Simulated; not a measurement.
Write the native input for the program that does the following.

- Task: relaxation of cell and atoms
- Functional: LDA
- Potentials or basis: built-in PAW
- Cutoff: 420 eV (not typed: the program's choice for these potentials)
- k mesh: 11 × 11 × 6
- Occupations: fermi-dirac, width 0.05 eV
- Spin: no spin polarisation

Crystal: RuRh.

```
CELL_PARAMETERS angstrom
2.70942 0.00000 0.00000
-1.35471 2.34642 0.00000
0.00000 0.00000 4.29837
ATOMIC_POSITIONS crystal
Rh 0.66667 0.33333 0.00000
Ru 0.00000 0.00000 0.50000
```

The cell comes from a database or a generator and needn't be the stable form of this composition.

The input as run:

input.yaml

```yaml
crystal:
  lattice:
    - [2.7094150211, 0.0, 0.0]
    - [-1.3547075106, 2.3464222377, 0.0]
    - [0.0, 0.0, 4.2983681]
  atoms:
    - { symbol: Rh, position: [0.6666666667, 0.3333333333, 0.0] }
    - { symbol: Ru, position: [0.0, 0.0, 0.5] }
hamiltonian:
  xc: lda
  pseudopotentials: { kind: paw }
kpoints:
  mp_grid: { grid: [11, 11, 6] }
scf:
  occupations: { method: fermi_dirac, width: 0.05 }
output:
  forces: true
  stress: true
  eigenvalues: true
relax:
  f_tol: 0.01
  max_steps: 40
  cell: { stress_tol: 0.05 }
```

Potentials or basis: built-in PAW.

Launch:

```bash
$ dft run input.yaml --threads 2 --pin off --max-ram 5632MiB --backend cpu --events-out ev --progress --plain --runs-dir out
```

It gave:

```json
{
  "Relaxed volume": "13.15 Å³/atom",
  "Relaxed cell": "a = 2.675 Å, b = 2.675 Å, c = 4.245 Å, α = 90.00°, β = 90.00°, γ = 120.00°",
  "Space group after relaxing (to 0.05 Å)": "P-6m2 (No. 187)",
  "Energy gained by relaxing": "19.8 meV/atom",
  "Ionic steps": "4",
  "Pressure after relaxing": "0.0 GPa",
  "Band gap on the k mesh": "none (metal or under the smearing width)"
}
```

Caveat: the plane-wave basis is chosen anew once the cell has moved, so the energies of steps on either side of that aren't comparable; the PAW data sets come from PBE, with cores solved anew for the run's functional, which leaves a small shift of forces and pressure.

Run time: 10 s on 2 threads of Arm Neoverse V1, with other jobs on the host, peak memory 0.34 GiB.
